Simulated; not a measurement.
# PtSe2 (platinum diselenide, 3 layers): relaxing the atoms and phonons

Aim: for PtSe2 (platinum diselenide, 3 layers), 2 runs in a chain (relaxing the atoms and phonons).

Program: an electronic-structure code. Level of theory: DFT r2SCAN+rVV10, scalar-relativistic, plane waves, PAW. These are calculated values, not measurements.

**Measured values to compare with.**

Angle-resolved photoemission on a single crystal, cleaved in situ and held at 20 K, shows a type-II Dirac point on the Γ–A line. It lies 1.48 eV below the Fermi level at kz = 0.37 c*, where c* = 2π/c, and the cone is strongly tilted along the out-of-plane direction [1].

X-ray photoelectron spectroscopy places the main Pt 4f component, assigned to PtSe₂, at about 72.3 eV in films made by selenising platinum layers 0.5 nm [4] and 5 nm [2] thick. Both spectra also contain smaller contributions from oxides and unreacted metal [2, 4]. A film grown by metal-organic chemical vapour deposition gives 73.3 eV, with C 1s as the charge reference [5]. The two positions differ by 1.0 eV, so the absolute binding energy is less certain than either figure suggests.

Raman spectroscopy at room temperature gives the in-plane Eg mode at about 175 cm⁻¹ and the out-of-plane A1g mode at 205 cm⁻¹ in a bulk crystal [1]. Selenised films give about 176 and 210 cm⁻¹, the Eg mode rising slightly as the film becomes thinner [2]. Rounded positions near 200 and 300 cm⁻¹, given for Eg and A1g in bulk and atomically thin samples [3], conflict with these measurements and should not be used for comparison. Anharmonicity and thermal expansion should put the room-temperature frequencies slightly below those of a static harmonic calculation.

A weaker feature near 230 cm⁻¹ in selenised films is attributed to a longitudinal optical mode by analogy with related layered compounds [2]. In the film from 0.5 nm of platinum it resolves into peaks near 230 and 237 cm⁻¹, assigned jointly to the A2u and Eu longitudinal modes [4].

Low-frequency Raman and coherent phonon spectroscopy follow the layer-breathing modes of films grown by molecular beam epitaxy on ZnO(0001). Through a linear chain model, these yield C33 = 31.8 ± 0.95 GPa and, extrapolated to the bulk, a cross-plane longitudinal sound velocity of 1873 ± 42 m/s [6].

Sources

[1] "Experimental evidence of type-II Dirac fermions in PtSe2" (2017, arXiv:1703.04242)
[2] "High-performance hybrid electronic devices from layered PtSe2 films grown at low temperature" (2016, arXiv:1606.08673)
[3] "Atomically thin noble metal dichalcogenide: a broadband mid-infrared semiconductor" (2018, doi:10.1038/s41467-018-03935-0)
[4] "Raman Characterization of Platinum Diselenide Thin Films" (2015, arXiv:1512.09317)
[5] "Metal-Organic Chemical Vapor Deposition of PtSe2" (2023, arXiv:2301.13709)
[6] "Phonon dynamics and thermal conductivity of PtSe2 thin films: Impact of crystallinity and film thickness on heat dissipation" (2021, arXiv:2111.13395)

Compared below:

From “Experimental evidence of type-II Dirac fermions in PtSe2”, 2017, arxiv:1703.04242, for a bulk crystal of PtSe2 at 300 K: Raman line 205 cm⁻¹.

The runs below are set against these values where they give the same quantity.

## (1) The structure to begin with

The structure is trigonal, space group P-3m1 (No. 164). The conventional cell has a = 3.724 Å, b = 3.724 Å, c = 29.186 Å, α = 90.00°, β = 90.00°, γ = 120.00°. Pt (site symmetry 3m) has 6 Se at 2.49 Å in its first shell of neighbours. Pt (site symmetry -3m) is surrounded by 6 Se at 2.49 Å. Se (site symmetry 3m) has 3 Pt at 2.49 Å in its first shell of neighbours.

Coordinates:

```
CELL_PARAMETERS angstrom
3.72400 0.00000 0.00000
-1.86200 3.22508 0.00000
0.00000 0.00000 29.18600
ATOMIC_POSITIONS crystal
Pt 0.00000 0.00000 0.32656
Pt 0.00000 0.00000 0.50000
Pt 0.00000 0.00000 0.67344
Se 0.33333 0.66667 0.36992
Se 0.66667 0.33333 0.28320
Se 0.33333 0.66667 0.54336
Se 0.66667 0.33333 0.45664
Se 0.33333 0.66667 0.71680
Se 0.66667 0.33333 0.63008
```

## (2) Relaxing the atoms: PtSe2 (platinum diselenide, 3 layers), no spin

File input.yaml:

```yaml
crystal:
  lattice:
    - [3.724, 0.0, 0.0]
    - [-1.862, 3.2250786037, 0.0]
    - [0.0, 0.0, 29.186]
  atoms:
    - { symbol: Pt, position: [0.0, 0.0, 0.32656068] }
    - { symbol: Pt, position: [0.0, 0.0, 0.5] }
    - { symbol: Pt, position: [0.0, 0.0, 0.67343932] }
    - { symbol: Se, position: [0.3333333333, 0.6666666667, 0.36992051] }
    - { symbol: Se, position: [0.6666666667, 0.3333333333, 0.28320085] }
    - { symbol: Se, position: [0.3333333333, 0.6666666667, 0.54335983] }
    - { symbol: Se, position: [0.6666666667, 0.3333333333, 0.45664017] }
    - { symbol: Se, position: [0.3333333333, 0.6666666667, 0.71679915] }
    - { symbol: Se, position: [0.6666666667, 0.3333333333, 0.63007949] }
scf:
  occupations: { method: gaussian, width: 0.05 }
output:
  forces: true
  stress: true
  eigenvalues: true
  write_density: true
  write_potential: true
  elf: true
  volumetric_format: npy
hamiltonian:
  xc: r2scan
  dispersion: rvv10
kpoints:
  mp_grid: { grid: [14, 14, 1] }
basis:
  ecutwfc: 420
relax:
  f_tol: 0.001
  max_steps: 80
```

The run is started by

```sh
> dft run input.yaml --threads 4 --pin off --max-ram 9216MiB --backend cpu --events-out ev --progress --plain --runs-dir out
```

The log of the run:

```text
Warning: basis.ecutwfc = 420 eV is below the records' recommended 500 eV, and the density's cutoff is lower with it unless basis.ecutrho_ratio is high enough to keep the records' density cutoff: compare with a run at a higher cutoff
Warning: output.stress: scf.convergence.dr2_threshold = 1e-9 eV (the default of a walk held to its f_tol) is looser than the 9e-10 eV advised for a printed stress (1e-10 eV for each atom of the cell: 9). What an SCF threshold leaves in a stress goes as its square root, and in the free energy as the threshold itself, and one threshold admits the most on a small cell: of the crystals measured, under no hybrid functional and no lock of the moments, on runs that ended without the residual-converged pass, on stresses that held no estimate of that error, the worst erred by over 100 MPa in a component at 1e-7 eV an atom and by under 5 at 1e-10. Every solve of this run answers to scf.convergence.dr2_threshold, and the tensor of one is reported: a single SCF on the reported geometry and on this run's grids (its basis.xc_grid and basis.ecutrho_ratio typed), with scf.convergence.dr2_threshold at 9e-10 eV or tighter, prints it and tightens no other solve. Else set scf.convergence.dr2_threshold to 9e-10 eV or tighter. The threshold is an SCF's pass mark: one that does not reach it within its budget of iterations ends unconverged, or closes short of it on a stop that the run arms, and scf.convergence.dr2_threshold's page says what that costs each kind of run
Warning: RAYON_NUM_THREADS=4 ignored (pool sized by the plan → 4); use --threads N
Engine: dft, aarch64-unknown-linux-gnu
Pseudopotentials: kind: paw
Pseudopotential: Pt, paw, valence charge 18, recommended cutoff 500 eV (meta_gga), Pt.paw
Pseudopotential: Se, paw, valence charge 16, recommended cutoff 500 eV (meta_gga), Se.paw
Functional definition: r2SCAN+rVV10
  parameter k0 = 0.174
  parameter k1 = 0.065
  parameter a1 = 4.9479
  exchange = r2scan_x(k0 = k0, k1 = k1, a1 = a1)
  correlation = r2scan_c + rvv10(11.95, 0.0093)
Crystal: 9 atoms, lattice volume = 350.529 Å³
Basis set: ecut = 420 eV, 6889 PW (Γ), exchange–correlation on 120×120×900 points (64 copies of the dense FFT grid, shifted against one another)
Bands: 90, of which v1, the nominal top of the filled ones, is band 75 counted from 1 (74 counted from 0)
Symmetry: 12 space group operations
Space group: P-3m1 (ITA 164), of the structure as read, at distance tolerance 7.1e-5 Å
k-points: 24 of 196
Non-local potential: Pt, projectors of the file, l = 0: 3, l = 1: 2, l = 2: 2, l = 3: 1
Non-local potential: Se, projectors of the file, l = 0: 2, l = 1: 2, l = 2: 3, l = 3: 1
PAW form: soft (Blöchl's): semilocal exchange-correlation on the pseudo side does not see the compensation charge
rVV10 density: all electrons in the spheres
PAW frozen core: Pt, regenerated for the run's functional (the file was generated under x = pbe(κ = 0.804, μ = 0.2195149727645171), c = pbe(β = 0.06672455060314922))
PAW frozen core: Se, regenerated for the run's functional (the file was generated under x = pbe(κ = 0.804, μ = 0.2195149727645171), c = pbe(β = 0.06672455060314922))
PAW one-centre angular grid: Pt, 590 points (default); XC on 160 Gauss nodes
PAW one-centre angular grid: Se, 590 points (default); XC on 160 Gauss nodes
Initial density: superposition of atomic densities (neutral atoms: chi_scale 0, normalization atom), corrected by the library's trained network
Initial wavefunctions: pseudopotential atomic-orbital guess
Functional: x = r2scan, c = r2scan + rvv10(b = 11.95, C = 0.0093); τ floored in thin density (d = 2e-4 eV/Å³)
SCF iter   1: F=—  HF=-70465.952885 eV  |F-HF|=—  |Δ(HF+E_count)|=         —  Δρ=4.42e-3  dr2=3.37e-2  dr2_τ=1.77e-1  ethr=1.77e-3  ⟨swp⟩=7.7  Hψ=8689  notcnv=0  defer=35
preconditioner: auto → Resta (q_TF=auto, 2.368 Å⁻¹)  ε∞=3.4  [insulator: Δε(μ)=0.188 eV  Ē_g=10.411 eV  σ=0.050 eV  W_gap=0.99  n_scr=100 (ndim 8)  ℏωp=16.1 eV  f_vac=0.475  D(μ)=0.04/eV (n_scr^D=0)  ε∞_Penn≈3.4  vacuum switching on, ρ_ref=7.9e-3 e/Å³]
SCF iter   2: F=—  HF=-70466.056065 eV  |F-HF|=—  |Δ(HF+E_count)|=   1.03e-1  Δρ=2.75e-3  dr2=1.95e-2  dr2_τ=9.78e-4  ethr=2.25e-5  ⟨swp⟩=3.2  Hψ=4861  notcnv=0  defer=216
SCF iter   3: F=—  HF=-70466.061179 eV  |F-HF|=—  |Δ(HF+E_count)|=   5.11e-3  Δρ=1.47e-3  dr2=2.31e-2  dr2_τ=3.56e-4  ethr=1.30e-5  ⟨swp⟩=2.0  Hψ=2531  notcnv=0  defer=216
SCF iter   4: F=—  HF=-70466.061178 eV  |F-HF|=—  |Δ(HF+E_count)|=   1.50e-6  Δρ=4.65e-4  dr2=2.02e-3  dr2_τ=9.43e-5  ethr=1.30e-5  ⟨swp⟩=2.0  Hψ=2219  notcnv=0  defer=216
SCF iter   5: F=—  HF=-70466.061225 eV  |F-HF|=—  |Δ(HF+E_count)|=   4.71e-5  Δρ=1.75e-4  dr2=1.95e-4  dr2_τ=3.06e-5  ethr=1.35e-6  ⟨swp⟩=2.0  Hψ=2577  notcnv=0  defer=216
SCF iter   6: F=—  HF=-70466.061205 eV  |F-HF|=—  |Δ(HF+E_count)|=   2.01e-5  Δρ=7.22e-5  dr2=1.17e-5  dr2_τ=1.20e-6  ethr=1.30e-7  ⟨swp⟩=2.0  Hψ=2693  notcnv=0  defer=216
SCF iter   7: F=—  HF=-70466.061149 eV  |F-HF|=—  |Δ(HF+E_count)|=   5.54e-5  Δρ=1.49e-5  dr2=9.01e-7  dr2_τ=7.65e-8  ethr=7.79e-9  ⟨swp⟩=2.3  Hψ=2758  notcnv=0  defer=216
SCF iter   8: F=-70466.061150 eV  HF=-70466.061150 eV  |F-HF|=1.13e-8  |Δ(HF+E_count)|=   6.07e-7  Δρ=3.81e-6  dr2=5.23e-8  dr2_τ=6.91e-9  ethr=6.67e-11  ⟨swp⟩=18.8  Hψ=18846  notcnv=0
SCF 1 converged in 8 iterations: F = -70466.061150 eV  dr2 = 5.23e-8
relax step   1: F+E_penalty+E_count = -70466.06114992 eV  Δ(F+E_penalty+E_count) = +0.000e0 eV  max|allowed force component| = 5.904e-1 eV/Å  Δτ_max = 0.0000 Å  (8 SCF iters, dr2 threshold 1.00e-7 eV, accepted)
[... from here on, the SCF cycles and remarks between the steps are left out ...]
relax step   2: F+E_penalty+E_count = -70466.08983279 eV  Δ(F+E_penalty+E_count) = -2.868e-2 eV  max|allowed force component| = 4.199e-1 eV/Å  Δτ_max = 0.1938 Å  (8 SCF iters, dr2 threshold 2.18e-5 eV, accepted)
relax step   3: F+E_penalty+E_count = -70466.13204041 eV  Δ(F+E_penalty+E_count) = -4.221e-2 eV  max|allowed force component| = 6.297e-2 eV/Å  Δτ_max = 0.1947 Å  (8 SCF iters, dr2 threshold 1.10e-5 eV, accepted)
relax step   4: F+E_penalty+E_count = -70466.13262659 eV  Δ(F+E_penalty+E_count) = -5.862e-4 eV  max|allowed force component| = 1.908e-2 eV/Å  Δτ_max = 0.0195 Å  (8 SCF iters, dr2 threshold 2.48e-7 eV, accepted)
relax step   5: F+E_penalty+E_count = -70466.13264949 eV  Δ(F+E_penalty+E_count) = -2.291e-5 eV  max|allowed force component| = 5.421e-3 eV/Å  Δτ_max = 0.0029 Å  (7 SCF iters, dr2 threshold 2.28e-8 eV, accepted)
relax step   6: F+E_penalty+E_count = -70466.13265314 eV  Δ(F+E_penalty+E_count) = -3.647e-6 eV  max|allowed force component| = 2.069e-3 eV/Å  Δτ_max = 0.0012 Å  (7 SCF iters, dr2 threshold 2.37e-9 eV, accepted)
relax step   7: F+E_penalty+E_count = -70466.13265401 eV  Δ(F+E_penalty+E_count) = -8.692e-7 eV  max|allowed force component| = 5.762e-5 eV/Å  Δτ_max = 0.0005 Å  (7 SCF iters, accepted)
rVV10 density: all electrons in the spheres
iter 1 solved again at ethr=1.00e-12 eV; its pass at ethr=3.10e-3 eV (dr2=1.43e-10 eV) is discarded
SCF iter   1: F=—  HF=-70466.132654 eV  |F-HF|=—  |Δ(HF+E_count)|=         —  Δρ=1.91e-7  dr2=1.40e-10  dr2_τ=1.84e-11  ethr=1.00e-12  ⟨swp⟩=2.0  Hψ=7773  notcnv=0
preconditioner: auto → Resta (q_TF=auto, 2.368 Å⁻¹)  ε∞=3.5  [insulator: Δε(μ)=0.408 eV  Ē_g=10.241 eV  σ=0.050 eV  W_gap=1.00  n_scr=100 (ndim 8)  ℏωp=16.1 eV  f_vac=0.456  D(μ)=0.00/eV (n_scr^D=0)  ε∞_Penn≈3.5  vacuum switching on, ρ_ref=7.6e-3 e/Å³]
iter 2 met the thresholds in force, and the SCF goes on: an eigenvalue changes by 1.76 meV, over its tolerance of 1.02 meV (output.eigenvalues, Limitations)
SCF iter   2: F=-70466.132654 eV  HF=-70466.132654 eV  |F-HF|=3.20e-10  |Δ(HF+E_count)|=  2.33e-10  Δρ=9.64e-8  dr2=3.59e-11  dr2_τ=7.42e-12  ethr=1.00e-12  ⟨swp⟩=8.7  Hψ=11519  notcnv=0
iter 3 met the thresholds in force, and the SCF goes on: an eigenvalue changes by 1.12 meV, over its tolerance of 1.01 meV (output.eigenvalues, Limitations)
SCF iter   3: F=-70466.132654 eV  HF=-70466.132654 eV  |F-HF|=0.00e0  |Δ(HF+E_count)|=  2.33e-10  Δρ=5.79e-8  dr2=1.27e-11  dr2_τ=9.30e-13  ethr=1.00e-12  ⟨swp⟩=6.6  Hψ=10146  notcnv=0
Mixer restart at iter 3: flushing history
SCF iter   4: F=-70466.132654 eV  HF=-70466.132654 eV  |F-HF|=1.46e-11  |Δ(HF+E_count)|=  1.89e-10  Δρ=8.07e-8  dr2=1.99e-10  dr2_τ=1.89e-12  ethr=1.00e-12  ⟨swp⟩=8.0  Hψ=10533  notcnv=0
SCF 8 converged in 4 iterations: F = -70466.132654 eV  dr2 = 1.99e-10
WARN: The output density's exchange-correlation potential varies sharply where the density is thin. Do not read a vacuum level from v_tot or v_xc, or from such a field of the output density. On a cell that repeats whose density bears no net charge and no dipole along the vacuum's axis use v_es (v_loc + v_h of the components); under efield.dipole_correction with no amplitude use v_es + v_field, which holds any external_charges[].barrier, or the levels of the report's work_function block, which leave it out; under a non-zero efield.amplitude the vacuum is tilted and has no level; on a cell that repeats and bears such a dipole with no correction it is tilted too, and efield.dipole_correction with no amplitude gives each side of its ramp a level where efield: is served; in a cell that repeats whose density bears a net charge (total_charge, or a fill off its count) it is curved and has none; of a slab under crystal.periodic whose density bears no net charge use v_es, which has a level on each side, short of where the two are joined; of another it falls or rises all the way out and has none; of a slab beside external_charges read slab_vacuum_level instead, which it has where they leave it neutral. The grid or the basis barely resolves most such structure, and the values can differ between equally converged runs; as a rule a tighter scf.convergence.dr2_threshold does not remove it. Where the density itself ripples (under the LDA too) a higher basis.ecutwfc lessens it. The files hold the spikes' plane waves up to the density's cutoff. Files: v_tot_of_output_density and the like, and their columns of v_z.tsv (output.write_potential); v_xc_of_output_density and the like, and their columns of v_comp_z.tsv (output.write_potential_components). Measured: with its Gaussian average of σ = 0.25 Å subtracted twice, the exchange-correlation potential is over 0.1 eV at 28618 of the grid points where the equally averaged density (valence and model cores) is under 1e-3 e/Å³, and 1.86 eV at the most among them, at an averaged density of 1.6e-4 e/Å³. The input density's (outcome.potential() and, of a run that writes arrays, v_tot and v_xc) is over 0.1 eV, so measured, at 28648 points of its own thin density, 1.86 eV at the most. See output.write_potential in the manual, Limitations
SCF converged after 4 iterations
an eigenvalue changed by more than its tolerance at an iteration that met the thresholds in force, so the SCF went on 2 times, its first undamped step at iteration 3: the last check found none over its tolerance
Free energy (F): -70466.132654 eV
Harris-Foulkes:  -70466.132654 eV  (|F-HF|=1.46e-11)
Internal energy: -70466.132654 eV  (E = F + TS)
E sigma→0 (E₀):  -70466.132654 eV
Fermi energy:    4.381592 eV
--- Per-component energies (eV) ---
  E_band       = -4300.777670
  E_kinetic    = 2620.188212
  E_local      = -201010.706463  (includes V_loc(G=0)·N_el)
  E_nonlocal   = -2964.192076
  E_hartree    = 99129.939377
  E_xc         = -1322.143292
  E_vxc        = -1643.446481  (∫ρ·V_xc dr)
  E_paw        = -39992.936598  (= ΣΔE_a)
  E_vpaw       = 341.066449  (= ΣTr[D̂ρ^β])
  E_aug_tail   = -0.002010  (compensation charges beyond the density's cutoff)
  E_vtau       = 96.440338  (kinetic-family band-sum trace: ∫τ·v_τ [+ j·A + Jᵃ·Aᵃ] dr)
  E_ewald      = 73085.003301
  E_core_change = -11.283105  (= ΣΔE_core)
  E_smearing   = -0.000000  (= −TS)
  E_closure    = 0.000000  (closes the sum)
  Σ components = -70466.132654   (vs F -70466.132654, Δ=0.00e0)
--- Forces (eV/Å), atoms counted from 1 ---
  atom   1  Pt     0.00000000    -0.00000000    -0.00001810
  atom   2  Pt     0.00000000    -0.00000000     0.00000000
  atom   3  Pt     0.00000000     0.00000000     0.00001810
  atom   4  Se     0.00000000    -0.00000000    -0.00005826
  atom   5  Se    -0.00000000     0.00000000     0.00000542
  atom   6  Se     0.00000000    -0.00000000     0.00001855
  atom   7  Se     0.00000000     0.00000000    -0.00001855
  atom   8  Se     0.00000000    -0.00000000    -0.00000542
  atom   9  Se    -0.00000000     0.00000000     0.00005826
  max |Σ_I F_I| component: 5.78e-19 eV/Å
--- Stress (GPa, compression-positive) ---
       -0.383390       0.000000       0.000000
        0.000000      -0.383390      -0.000000
        0.000000      -0.000000      -0.008488
  P = ⅓ Tr σ = -0.2584 GPa (-2.584 kbar)
--- Band table (eV; the first three rows and the last of 24) ---
  k-point 0: bands = ["-97.2854", "-97.2558", "-97.2558", "-50.9042", "-50.9042", "-50.8738", "-50.8738", "-50.8738", "-50.8738", "-50.8359", "-50.8021", "-50.8021", "-44.9323", "-44.9323", "-44.9323", "-44.9323", "-44.9307", "-44.9307", "-44.9287", "-44.9287", "-44.9055", "-44.9055", "-44.9047", "-44.9047", "-44.9045", "-44.9045", "-44.9020", "-44.9020", "-44.8924", "-44.8924", "-44.8923", "-44.8918", "-44.8176", "-44.8176", "-44.8176", "-44.8176", "-44.7821", "-44.7821", "-44.7821", "-44.7821", "-44.7672", "-44.7672", "-11.5217", "-11.3326", "-11.1889", "-9.7019", "-9.3754", "-9.1363", "-2.5990", "-2.0904", "-2.0904", "-2.0718", "-2.0340", "-2.0340", "-2.0310", "-2.0310", "-1.5656", "0.2310", "0.2310", "0.2727", "0.2727", "0.2739", "0.2739", "1.5941", "1.6429", "2.1466", "2.2171", "3.0609", "3.0609", "3.2105", "3.2158", "3.2158", "3.2976", "3.2976", "4.0795", "6.1804", "6.1804", "6.4340", "6.4340", "6.6160", "6.6160", "8.6708", "8.7489", "9.0110", "9.2040", "9.4567", "9.5187", "10.0991", "10.1408", "10.8901"]
[... 3 lines left out ...]
--- Relaxed structure (7 steps of the walk, 7 accepted, 0 SCFs on fresh bases) ---
  F+E_penalty+E_count = -70466.13265401 eV   max|allowed force component| = 5.762e-5 eV/Å
  atoms:
    - { symbol: Pt, position: [-1.0513884058318694e-17, -3.0039668738053516e-18, 0.3175911044971105] }
    - { symbol: Pt, position: [-5.888342994696569e-35, -9.947959139630152e-34, 0.5] }
    - { symbol: Pt, position: [1.0513884058318699e-17, 3.0039668738053516e-18, 0.6824088955028894] }
    - { symbol: Se, position: [0.33333333333333326, 0.6666666666666665, 0.36188327649972957] }
    - { symbol: Se, position: [0.6666666666666665, 0.33333333333333326, 0.2725827495563885] }
    - { symbol: Se, position: [0.33333333333333326, 0.6666666666666665, 0.5446053227636276] }
    - { symbol: Se, position: [0.6666666666666665, 0.33333333333333326, 0.4553946772363725] }
    - { symbol: Se, position: [0.33333333333333326, 0.6666666666666665, 0.7274172504436116] }
    - { symbol: Se, position: [0.6666666666666665, 0.33333333333333326, 0.6381167235002706] }
```

Wall time 5.9 min (4 threads of Arm Neoverse N1, shared host); peak memory 2.2 GiB.

The steps of the relaxation:

| step | E - E(step 1) (eV/cell) | largest force component (eV/Å) |
| --- | --- | --- |
| 1 | 0.0000 | 0.5904 |
| 2 | -0.0287 | 0.4199 |
| 3 | -0.0709 | 0.0630 |
| 4 | -0.0715 | 0.0191 |
| 5 | -0.0715 | 0.0054 |
| 6 | -0.0715 | 0.0021 |
| 7 | -0.0715 | 0.0001 |

Step 1 is the start. The cutoff lies under the recommended one, as the log warns, so pressures carry a basis error.

Density in a lattice plane of the grid's cell (edges 3.72 and 29.19 Å, at 0.000 of the third edge), which holds Pt.

Values in e/Å³, 12 rows by 6 columns:
```
 0.00  0.00  0.00  0.00  0.00  0.00
 0.00  0.00  0.00  0.00  0.00  0.00
 0.04  0.06  0.13  0.20  0.13  0.06
 7.95  2.51  0.35  0.22  0.35  2.51
 0.02  0.03  0.07  0.10  0.07  0.03
11.90  4.99  0.37  0.16  0.37  4.99
 0.02  0.03  0.07  0.10  0.07  0.03
 7.95  2.51  0.35  0.22  0.35  2.51
 0.04  0.06  0.13  0.20  0.13  0.06
 0.00  0.00  0.00  0.00  0.00  0.00
 0.00  0.00  0.00  0.00  0.00  0.00
 0.00  0.00  0.00  0.00  0.00  0.00
```
Columns run along the first of these edges and rows up along the second, over one cell in 6 and 12 even steps from the bottom left corner. Atoms in the plane (fractional): Pt at (1.00, 0.32), Pt at (1.00, 0.50), Pt at (0.00, 0.68).

ELF in the same plane.

Ten even steps from '0' (0.00) to '9' (0.70):
```
000000
000000
000000
000100
017971
964446
637873
001210
337973
983138
337973
001210
637873
964446
017971
000100
000000
000000
000000
000000
```
Columns run along the first of these edges and rows up along the second, over one cell in 6 and 20 even steps from the bottom left corner. Atoms in the plane (fractional): Pt at (1.00, 0.32), Pt at (1.00, 0.50), Pt at (0.00, 0.68).

Both are smooth fields of the valence electrons: close to the nuclei they are not physical.

Outside the cores ELF peaks at 0.90 beside Se, off the lines to its neighbours, 1.0 Å from Se; 0.80 on the Se–Pt line, 0.9 Å from Se.

(Continued in part 2 of 2.)
